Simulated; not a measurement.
**Al2Os: a hydrostatic pressure series**

A pressure series on Al2Os (-3 to 3 GPa): equation of state, axes and gap.

Program: an electronic-structure code. Level of theory: DFT r2SCAN, scalar-relativistic, plane waves, PAW. These are calculated values, not measurements.

3 further runs of the same task are left out: 3 set aside as unsound or not needed.

## (1) Starting point

The structure is tetragonal, space group I4/mmm (No. 139). Conventional cell: a = 3.157 Å, b = 3.157 Å, c = 8.309 Å, α = 90.00°, β = 90.00°, γ = 90.00°. Al (site symmetry 4mm) is surrounded by 5 Os at 2.60 to 2.81 Å and 5 Al at 2.68 Å. Os (site symmetry 4/mmm) is surrounded by 10 Al at 2.60 to 2.81 Å.

Structure file:

```cif
data_structure
_symmetry_space_group_name_H-M 'I4/mmm'
_symmetry_Int_Tables_number 139
_cell_length_a 3.1569
_cell_length_b 3.1569
_cell_length_c 8.3091
_cell_angle_alpha 90.000
_cell_angle_beta 90.000
_cell_angle_gamma 90.000
_cell_volume 82.81
loop_
_atom_site_label
_atom_site_type_symbol
_atom_site_symmetry_multiplicity
_atom_site_Wyckoff_symbol
_atom_site_fract_x
_atom_site_fract_y
_atom_site_fract_z
_atom_site_occupancy
Al1 Al 4 e 0.00000 0.00000 0.33870 1
Os1 Os 2 a 0.00000 0.00000 0.00000 1
```

It goes back to an entry of the Materials Project, which need not be the stable form.

It is the result of an earlier relaxation at this level (volume 13.80 Å³/atom; gap on the mesh: 0.50 eV).

## (2) -3 GPa

input.yaml

```yaml
crystal:
  lattice:
    - [-1.5934010096, 1.5934010096, 4.1939014882]
    - [1.5934010096, -1.5934010096, 4.1939014882]
    - [1.5934010096, 1.5934010096, -4.1939014882]
  atoms:
    - { symbol: Al, position: [0.3387026366, 0.3387026366, 0.0] }
    - { symbol: Al, position: [0.6612973634, 0.6612973634, 0.0] }
    - { symbol: Os, position: [0.0, 0.0, 0.0] }
basis:
  ecutwfc: 500
kpoints:
  mp_grid: { grid: [16, 16, 16] }
hamiltonian:
  xc: r2scan
scf:
  occupations: { method: gaussian, width: 0.02 }
output:
  forces: true
  stress: true
  eigenvalues: true
relax:
  adjacent_minimum: "off"
  f_tol: 0.008
  max_steps: 50
  cell: { stress_tol: 0.08, p_target: -3.0 }
```

Standard output:

```text
Warning: RAYON_NUM_THREADS=1 ignored (pool sized by the plan → 1); use --threads N
basis.fft_grid_basis auto: the FFT boxes are laid along the combinations [[1, 0, 1], [0, 1, 1], [0, 0, 1]] of the cell's own vectors, 3.187, 3.187 and 4.761 Å long. The dense box has 24×24×36 points. Along the cell's own vectors, as sized, it would have 36×36×36, 2.25 times as many. Of the 16 symmetry operations that the crystal satisfies within crystal.symmetry.tolerance (time reversal apart; of a slab, those that keep its plane) the dense box along the cell's own vectors carries 16, and the one as laid loses 12 of those. basis.fft_grid_basis: typed keeps the cell's own vectors: state it where this run's energies or levels are differenced outside the engine with another run's, or held beside a run that keeps those vectors.
Engine: dft, aarch64-unknown-linux-gnu
Pseudopotentials: kind: paw
Pseudopotential: Al, paw, valence charge 3, recommended cutoff 500 eV (meta_gga), Al.paw
Pseudopotential: Os, paw, valence charge 16, recommended cutoff 500 eV (meta_gga), Os.paw
Functional definition: r2SCAN
  parameter k0 = 0.174
  parameter k1 = 0.065
  parameter a1 = 4.9479
  exchange = r2scan_x(k0 = k0, k1 = k1, a1 = a1)
  correlation = r2scan_c
Crystal: 3 atoms, lattice volume = 42.592 Å³
Basis set: ecut = 500 eV, 1071 PW (Γ), FFT grids on a1+a3, a2+a3, a3, exchange–correlation on 96×96×144 points (64 copies of the dense FFT grid, shifted against one another)
Bands: 15, of which v1, the nominal top of the filled ones, is band 11 counted from 1 (10 counted from 0)
Symmetry: 16 space group operations
Space group: I4/mmm (ITA 139), of the structure as read, at distance tolerance 3.5e-5 Å
k-points: 349 of 4096
Non-local potential: Al, projectors of the file, l = 0: 2, l = 1: 2, l = 2: 1
Non-local potential: Os, projectors of the file, l = 0: 3, l = 1: 2, l = 2: 2, l = 3: 1
PAW form: soft (Blöchl's): semilocal exchange-correlation on the pseudo side does not see the compensation charge
PAW frozen core: Al, regenerated for the run's functional (the file was generated under x = pbe(κ = 0.804, μ = 0.2195149727645171), c = pbe(β = 0.06672455060314922))
PAW frozen core: Os, regenerated for the run's functional (the file was generated under x = pbe(κ = 0.804, μ = 0.2195149727645171), c = pbe(β = 0.06672455060314922))
PAW one-centre angular grid: Al, 302 points (default); XC on 160 Gauss nodes
PAW one-centre angular grid: Os, 590 points (default); XC on 160 Gauss nodes
Initial density: superposition of atomic densities (neutral atoms: chi_scale 0, normalization atom), corrected by the library's trained network
Initial wavefunctions: pseudopotential atomic-orbital guess
Functional: x = r2scan, c = r2scan; τ floored in thin density (d = 2e-4 eV/Å³)
SCF iter   1: F=—  HF=-12480.299675 eV  |F-HF|=—  |Δ(HF+E_count)|=         —  Δρ=9.85e-3  dr2=5.56e-2  dr2_τ=6.00e-2  ethr=1.77e-3  ⟨swp⟩=6.0  Hψ=30187  notcnv=0
preconditioner: auto → none  [insulator: Δε(μ)=0.395 eV  Ē_g=8.014 eV  σ=0.020 eV  W_gap=1.00  n_scr=10 (ndim 8)  ℏωp=21.3 eV  f_vac=0.000  D(μ)=0.00/eV (n_scr^D=0)  ε∞_Penn≈8.1]
SCF iter   2: F=—  HF=-12480.343716 eV  |F-HF|=—  |Δ(HF+E_count)|=   4.40e-2  Δρ=9.42e-3  dr2=6.96e-2  dr2_τ=1.30e-2  ethr=2.53e-4  ⟨swp⟩=2.1  Hψ=11783  notcnv=0
SCF iter   3: F=—  HF=-12480.330162 eV  |F-HF|=—  |Δ(HF+E_count)|=   1.36e-2  Δρ=3.22e-3  dr2=1.67e-3  dr2_τ=2.18e-4  ethr=2.53e-4  ⟨swp⟩=2.0  Hψ=8299  notcnv=0
SCF iter   4: F=—  HF=-12480.330466 eV  |F-HF|=—  |Δ(HF+E_count)|=   3.04e-4  Δρ=2.61e-4  dr2=1.92e-5  dr2_τ=1.12e-5  ethr=7.61e-6  ⟨swp⟩=2.4  Hψ=9276  notcnv=0
SCF iter   5: F=—  HF=-12480.330463 eV  |F-HF|=—  |Δ(HF+E_count)|=   2.51e-6  Δρ=9.27e-5  dr2=2.20e-6  dr2_τ=3.89e-7  ethr=8.74e-8  ⟨swp⟩=2.2  Hψ=7922  notcnv=0
SCF iter   6: F=—  HF=-12480.330464 eV  |F-HF|=—  |Δ(HF+E_count)|=   1.14e-6  Δρ=2.34e-5  dr2=1.17e-7  dr2_τ=1.28e-8  ethr=1.00e-8  ⟨swp⟩=2.5  Hψ=7829  notcnv=0
SCF iter   7: F=-12480.330464 eV  HF=-12480.330464 eV  |F-HF|=6.44e-10  |Δ(HF+E_count)|=   8.46e-8  Δρ=2.20e-6  dr2=1.33e-9  dr2_τ=1.25e-10  ethr=4.55e-10  ⟨swp⟩=4.0  Hψ=16725  notcnv=0
SCF 1 converged in 7 iterations: F = -12480.330464 eV  dr2 = 1.33e-9
relax step   1: F+E_penalty+E_count = -12480.33046448 eV  Δ(F+E_penalty+E_count) = +0.000e0 eV  max|allowed force component| = 9.761e-2 eV/Å  Δτ_max = 0.0000 Å  P = -5.593 GPa  Ω = 42.592 Å³  (7 SCF iters, dr2 threshold 1.00e-7 eV, accepted)
Crystal: 3 atoms, lattice volume = 41.776 Å³
Basis set: ecut = 500 eV, 1055 PW (Γ), FFT grids on a1+a3, a2+a3, a3, exchange–correlation on 96×96×144 points (64 copies of the dense FFT grid, shifted against one another)
Initial density: handed on by an earlier stage of this run
Initial wavefunctions: those handed on with the density
iter 1 solved again at ethr=9.31e-7 eV; its pass at ethr=3.10e-3 eV (dr2=2.05e-4 eV) is discarded
SCF iter   1: F=—  HF=-12480.341842 eV  |F-HF|=—  |Δ(HF+E_count)|=         —  Δρ=8.02e-4  dr2=1.99e-4  dr2_τ=1.06e-2  ethr=9.31e-7  ⟨swp⟩=1.1  Hψ=33813  notcnv=0
preconditioner: auto → none  [insulator: Δε(μ)=0.474 eV  Ē_g=8.148 eV  σ=0.020 eV  W_gap=1.00  n_scr=10 (ndim 8)  ℏωp=21.5 eV  f_vac=0.000  D(μ)=0.00/eV (n_scr^D=0)  ε∞_Penn≈8.0]
SCF iter   2: F=—  HF=-12480.349720 eV  |F-HF|=—  |Δ(HF+E_count)|=   7.88e-3  Δρ=5.69e-4  dr2=1.09e-4  dr2_τ=6.27e-6  ethr=9.05e-7  ⟨swp⟩=2.0  Hψ=10470  notcnv=0
SCF iter   3: F=—  HF=-12480.349811 eV  |F-HF|=—  |Δ(HF+E_count)|=   9.14e-5  Δρ=7.18e-4  dr2=4.59e-4  dr2_τ=5.50e-5  ethr=4.97e-7  ⟨swp⟩=2.0  Hψ=8673  notcnv=0  recentre
SCF iter   4: F=—  HF=-12480.349714 eV  |F-HF|=—  |Δ(HF+E_count)|=   9.72e-5  Δρ=6.31e-5  dr2=2.18e-6  dr2_τ=1.27e-6  ethr=4.97e-7  ⟨swp⟩=2.1  Hψ=7655  notcnv=0
SCF iter   5: F=-12480.349714 eV  HF=-12480.349714 eV  |F-HF|=1.05e-8  |Δ(HF+E_count)|=   7.24e-8  Δρ=1.37e-5  dr2=4.01e-8  dr2_τ=5.34e-9  ethr=1.36e-9  ⟨swp⟩=3.6  Hψ=23217  notcnv=0
SCF 2 converged in 5 iterations: F = -12480.349714 eV  dr2 = 4.01e-8
relax step   2: F+E_penalty+E_count = -12480.34971389 eV  Δ(F+E_penalty+E_count) = -1.925e-2 eV  max|allowed force component| = 4.723e-2 eV/Å  Δτ_max = 0.0031 Å  P = -1.742 GPa  Ω = 41.776 Å³  energy of the carried Pulay correction = +2.415e-4 eV  (5 SCF iters, dr2 threshold 3.00e-7 eV, accepted)
Crystal: 3 atoms, lattice volume = 42.035 Å³
Basis set: ecut = 500 eV, 1063 PW (Γ), FFT grids on a1+a3, a2+a3, a3, exchange–correlation on 96×96×144 points (64 copies of the dense FFT grid, shifted against one another)
iter 1 solved again at ethr=1.67e-7 eV; its pass at ethr=3.10e-3 eV (dr2=3.68e-5 eV) is discarded
SCF iter   1: F=—  HF=-12480.345015 eV  |F-HF|=—  |Δ(HF+E_count)|=         —  Δρ=3.49e-4  dr2=4.13e-5  dr2_τ=1.12e-3  ethr=1.67e-7  ⟨swp⟩=2.0  Hψ=32349  notcnv=0
preconditioner: auto → none  [insulator: Δε(μ)=0.495 eV  Ē_g=8.096 eV  σ=0.020 eV  W_gap=1.00  n_scr=10 (ndim 8)  ℏωp=21.4 eV  f_vac=0.000  D(μ)=0.00/eV (n_scr^D=0)  ε∞_Penn≈8.0]
SCF iter   2: F=—  HF=-12480.345880 eV  |F-HF|=—  |Δ(HF+E_count)|=   8.65e-4  Δρ=1.68e-4  dr2=6.61e-6  dr2_τ=1.31e-6  ethr=1.67e-7  ⟨swp⟩=2.0  Hψ=9074  notcnv=0
SCF iter   3: F=—  HF=-12480.345880 eV  |F-HF|=—  |Δ(HF+E_count)|=   1.92e-7  Δρ=3.14e-5  dr2=5.84e-7  dr2_τ=2.08e-7  ethr=3.01e-8  ⟨swp⟩=2.5  Hψ=8176  notcnv=0
SCF iter   4: F=—  HF=-12480.345881 eV  |F-HF|=—  |Δ(HF+E_count)|=   2.80e-7  Δρ=4.36e-5  dr2=1.61e-6  dr2_τ=2.03e-7  ethr=1.36e-9  ⟨swp⟩=5.6  Hψ=22969  notcnv=0
SCF iter   5: F=-12480.345880 eV  HF=-12480.345880 eV  |F-HF|=3.86e-8  |Δ(HF+E_count)|=   3.30e-7  Δρ=7.69e-6  dr2=4.93e-8  dr2_τ=5.22e-9  ethr=1.36e-9  ⟨swp⟩=2.6  Hψ=18530  notcnv=0
SCF 3 converged in 5 iterations: F = -12480.345880 eV  dr2 = 4.93e-8
relax step   3: F+E_penalty+E_count = -12480.34588038 eV  Δ(F+E_penalty+E_count) = +3.834e-3 eV  max|allowed force component| = 7.762e-3 eV/Å  Δτ_max = 0.0009 Å  P = -3.018 GPa  Ω = 42.035 Å³  energy of the carried Pulay correction = +1.643e-4 eV  (5 SCF iters, dr2 threshold 3.00e-7 eV, accepted)
Initial wavefunctions: pseudopotential atomic-orbital guess (no wavefunctions were taken with the density)
iter 1 solved again at ethr=2.52e-8 eV; its pass at ethr=3.10e-3 eV (dr2=5.53e-6 eV) is discarded
SCF iter   1: F=—  HF=-12480.345726 eV  |F-HF|=—  |Δ(HF+E_count)|=         —  Δρ=2.95e-5  dr2=9.18e-8  dr2_τ=5.31e-7  ethr=2.52e-8  ⟨swp⟩=3.1  Hψ=44274  notcnv=0
preconditioner: auto → none  [insulator: Δε(μ)=0.494 eV  Ē_g=8.097 eV  σ=0.020 eV  W_gap=1.00  n_scr=10 (ndim 8)  ℏωp=21.4 eV  f_vac=0.000  D(μ)=0.00/eV (n_scr^D=0)  ε∞_Penn≈8.0]
SCF iter   2: F=—  HF=-12480.345721 eV  |F-HF|=—  |Δ(HF+E_count)|=   5.38e-6  Δρ=1.49e-5  dr2=5.31e-8  dr2_τ=1.50e-8  ethr=4.17e-10  ⟨swp⟩=2.2  Hψ=7791  notcnv=0
SCF iter   3: F=—  HF=-12480.345721 eV  |F-HF|=—  |Δ(HF+E_count)|=   1.36e-9  Δρ=1.03e-5  dr2=1.28e-8  dr2_τ=8.01e-9  ethr=2.42e-10  ⟨swp⟩=2.3  Hψ=7599  notcnv=0
SCF iter   4: F=—  HF=-12480.345721 eV  |F-HF|=—  |Δ(HF+E_count)|=   4.82e-9  Δρ=4.34e-6  dr2=1.93e-9  dr2_τ=9.89e-10  ethr=5.84e-11  ⟨swp⟩=1.4  Hψ=6068  notcnv=0
SCF iter   5: F=-12480.345721 eV  HF=-12480.345721 eV  |F-HF|=4.91e-11  |Δ(HF+E_count)|=   1.33e-9  Δρ=9.14e-7  dr2=7.24e-11  dr2_τ=4.80e-11  ethr=1.00e-12  ⟨swp⟩=3.0  Hψ=20055  notcnv=0
SCF 4 converged in 5 iterations: F = -12480.345721 eV  dr2 = 7.24e-11
relax step   4: F+E_penalty+E_count = -12480.34572054 eV  Δ(F+E_penalty+E_count) = +1.598e-4 eV  max|allowed force component| = 7.798e-3 eV/Å  Δτ_max = 0.0000 Å  P = -3.020 GPa  Ω = 42.035 Å³  stress off target by 5.46e-2 GPa  SCF on the basis re-selected at this cell (its energy is not comparable with the rows above)  (5 SCF iters)
basis re-selected at this cell: Δ(F+E_penalty+E_count) = +1.598e-4 eV, ΔP = -0.002 GPa vs the last step (what re-selecting the basis moved, of the pressure what is left beyond the Pulay correction that the steps carried, after the strain that the cell walked since its last selection, with what the two solves' SCF thresholds leave and, on support functions, any second-order correction that the steps lacked; it is no measure of the basis error at this ecutwfc). This SCF's stress stands 5.46e-2 GPa from its target on what of the cell is left free (relax.cell.stress_tol is 8.00e-2 GPa) and its largest allowed force component is 7.80e-3 eV/Å (relax.f_tol is 8.00e-3 eV/Å): within both
SCF converged after 5 iterations
Free energy (F): -12480.345721 eV
Harris-Foulkes:  -12480.345721 eV  (|F-HF|=4.91e-11)
Internal energy: -12480.345721 eV  (E = F + TS)
E sigma→0 (E₀):  -12480.345721 eV
Fermi energy:    14.768270 eV
--- Per-component energies (eV) ---
  E_band       = -194.129296
  E_kinetic    = 615.413742
  E_local      = -1615.545664  (includes V_loc(G=0)·N_el)
  E_nonlocal   = 17.300955
  E_hartree    = 686.171109
  E_xc         = -329.121295
  E_vxc        = -380.661340  (∫ρ·V_xc dr)
  E_paw        = -9985.885271  (= ΣΔE_a)
  E_vpaw       = -224.305801  (= ΣTr[D̂ρ^β])
  E_aug_tail   = -0.000151  (compensation charges beyond the density's cutoff)
  E_vtau       = 21.326481  (kinetic-family band-sum trace: ∫τ·v_τ [+ j·A + Jᵃ·Aᵃ] dr)
  E_ewald      = -1868.173917
  E_core_change = -0.505229  (= ΣΔE_core)
  E_smearing   = -0.000000  (= −TS)
  E_closure    = -0.000000  (closes the sum)
  Σ components = -12480.345721   (vs F -12480.345721, Δ=0.00e0)
--- Forces (eV/Å), atoms counted from 1 ---
  atom   1  Al     0.00000000     0.00000000     0.00779778
  atom   2  Al    -0.00000000    -0.00000000    -0.00779778
  atom   3  Os     0.00000000     0.00000000     0.00000000
  max |Σ_I F_I| component: 1.04e-17 eV/Å
--- Stress (GPa, compression-positive) ---
       -3.002212       0.000000       0.000000
        0.000000      -3.002212      -0.000000
        0.000000       0.000000      -3.054555
  P = ⅓ Tr σ = -3.0197 GPa (-30.197 kbar)
--- Band table (eV; the first three rows and the last of 349) ---
  k-point 0: bands = ["-73.2305", "-32.0904", "-32.0904", "-31.9501", "2.5268", "8.5781", "10.4980", "12.4143", "12.4143", "12.6093", "13.7128", "17.8225", "19.1663", "20.4613", "20.4613"]
  k-point 1: bands = ["-73.2302", "-32.0950", "-32.0947", "-31.9492", "2.6672", "8.7003", "10.5580", "11.8377", "12.2008", "13.2645", "13.4902", "17.7898", "18.9787", "20.1548", "20.3822"]
  k-point 2: bands = ["-73.2293", "-32.1080", "-32.1069", "-31.9465", "3.0817", "9.0505", "10.7397", "11.3037", "11.6588", "12.8721", "13.9816", "17.7057", "18.6445", "19.6196", "19.6610"]
  k-point 348: bands = ["-73.2305", "-32.0905", "-32.0905", "-31.9527", "4.7876", "5.0902", "10.2752", "11.7831", "13.0468", "13.0468", "13.7547", "17.4527", "17.4527", "21.3718", "21.7109"]
--- Relaxed structure (3 steps of the walk, 3 accepted, 1 SCFs on fresh bases) ---
  F+E_penalty+E_count = -12480.34572054 eV   max|allowed force component| = 7.798e-3 eV/Å   (the final SCF, on the basis selected at the relaxed cell)
  cell:  # Å, volume = 42.0350 Å³
    - [-1.5863471611797848, 1.5863471611797848, 4.175943086217163]
    - [1.5863471611797848, -1.5863471611797848, 4.175943086217163]
    - [1.5863471611797848, 1.5863471611797848, -4.175943086217163]
  atoms:
    - { symbol: Al, position: [0.33896671950213647, 0.33896671950213647, -2.85805973829949e-36] }
    - { symbol: Al, position: [0.6610332804978636, 0.6610332804978636, -6.943432452247972e-37] }
    - { symbol: Os, position: [5.17037501017144e-20, 5.1703750101714397e-20, 4.406687046517231e-36] }
```

Wall time 1.9 min (1 thread of an Arm CPU, shared host); peak memory 0.66 GiB.

Relaxation path:

| step | energy from step 1 (eV/cell) | largest force component (eV/Å) | pressure (GPa) | volume (Å³) |
| --- | --- | --- | --- | --- |
| 1 | 0.0000 | 0.0976 | -5.59 | 42.59 |
| 2 | -0.0192 | 0.0472 | -1.74 | 41.78 |
| 3 | -0.0154 | 0.0078 | -3.02 | 42.03 |
| 4 | -0.0153 | 0.0078 | -3.02 | 42.03 |

Step 1 is the start. Step 4 repeats the geometry before it on a plane-wave basis chosen anew for that cell, so its energy need not be comparable with the rows above.

Lengths and angles in the start's conventional setting:

«Before» is this run's own start.

|  | before | after | change |
| --- | --- | --- | --- |
| a (Å) | 3.187 | 3.173 | -0.4 % |
| b (Å) | 3.187 | 3.173 | -0.4 % |
| c (Å) | 8.388 | 8.352 | -0.4 % |
| volume (Å³/atom) | 14.20 | 14.01 | -1.3 % |
| shortest distance (Å) | 2.628 | 2.616 | -0.5 % |
| space group (0.01 Å) | I4/mmm | I4/mmm | same |

Forces and stress were held to the start's 16 operations: a distortion of lower symmetry was not tested.

Under a target pressure the walk lowers the enthalpy E + PV, so the energy alone may rise from step to step. Each start is the cell of the pressure before, scaled by an estimate of the compression.

## (3) The gap over the whole zone at -3 GPa

input.yaml

```yaml
crystal:
  lattice:
    - [-1.5863471612, 1.5863471612, 4.1759430862]
    - [1.5863471612, -1.5863471612, 4.1759430862]
    - [1.5863471612, 1.5863471612, -4.1759430862]
  atoms:
    - { symbol: Al, position: [0.3389667195, 0.3389667195, 0.0] }
    - { symbol: Al, position: [0.6610332805, 0.6610332805, 0.0] }
    - { symbol: Os, position: [0.0, 0.0, 0.0] }
basis:
  ecutwfc: 500
kpoints:
  mp_grid: { grid: [16, 16, 16] }
  band_path: { path: [VBM, CBM], npoints: 2 }
hamiltonian:
  xc: r2scan
scf:
  occupations: { method: gaussian, width: 0.02 }
output:
  forces: true
  stress: true
  eigenvalues: true
checkpoint:
  read: start.run
  write: ck
  compress: false
  write_wavefunctions: false
  write_every: 100000
```

Standard output, shortened:

```text
[...]
SCF converged after 2 iterations
Free energy (F): -12480.345721 eV
[...]
E sigma→0 (E₀):  -12480.345721 eV
Fermi energy:    14.768267 eV
[...]
--- Forces (eV/Å), atoms counted from 1 ---
  atom   1  Al     0.00000000     0.00000000     0.00780179
  atom   2  Al     0.00000000     0.00000000    -0.00780179
  atom   3  Os    -0.00000000     0.00000000     0.00000000
[...]
--- Stress (GPa, compression-positive) ---
       -3.002235       0.000000      -0.000000
        0.000000      -3.002235      -0.000000
        0.000000       0.000000      -3.054504
  P = ⅓ Tr σ = -3.0197 GPa (-30.197 kbar)
--- Band table (eV; the first three rows and the last of 349) ---
  k-point 0: bands = ["-73.2305", "-32.0904", "-32.0904", "-31.9502", "2.5268", "8.5781", "10.4980", "12.4143", "12.4143", "12.6093", "13.7128", "17.8225", "19.1663", "20.4613", "20.4613"]
[...]
```

Wall time 30 s (1 thread of an Arm CPU, shared host); peak memory 0.57 GiB.

start.run is the saved state of the run that this one goes on from.

The edges found: valence top at (0.000, 0.000, 0.224), conduction bottom at (0.188, -0.188, -0.500), gap 0.454 eV.

(Part 1 of 2 ends here.)
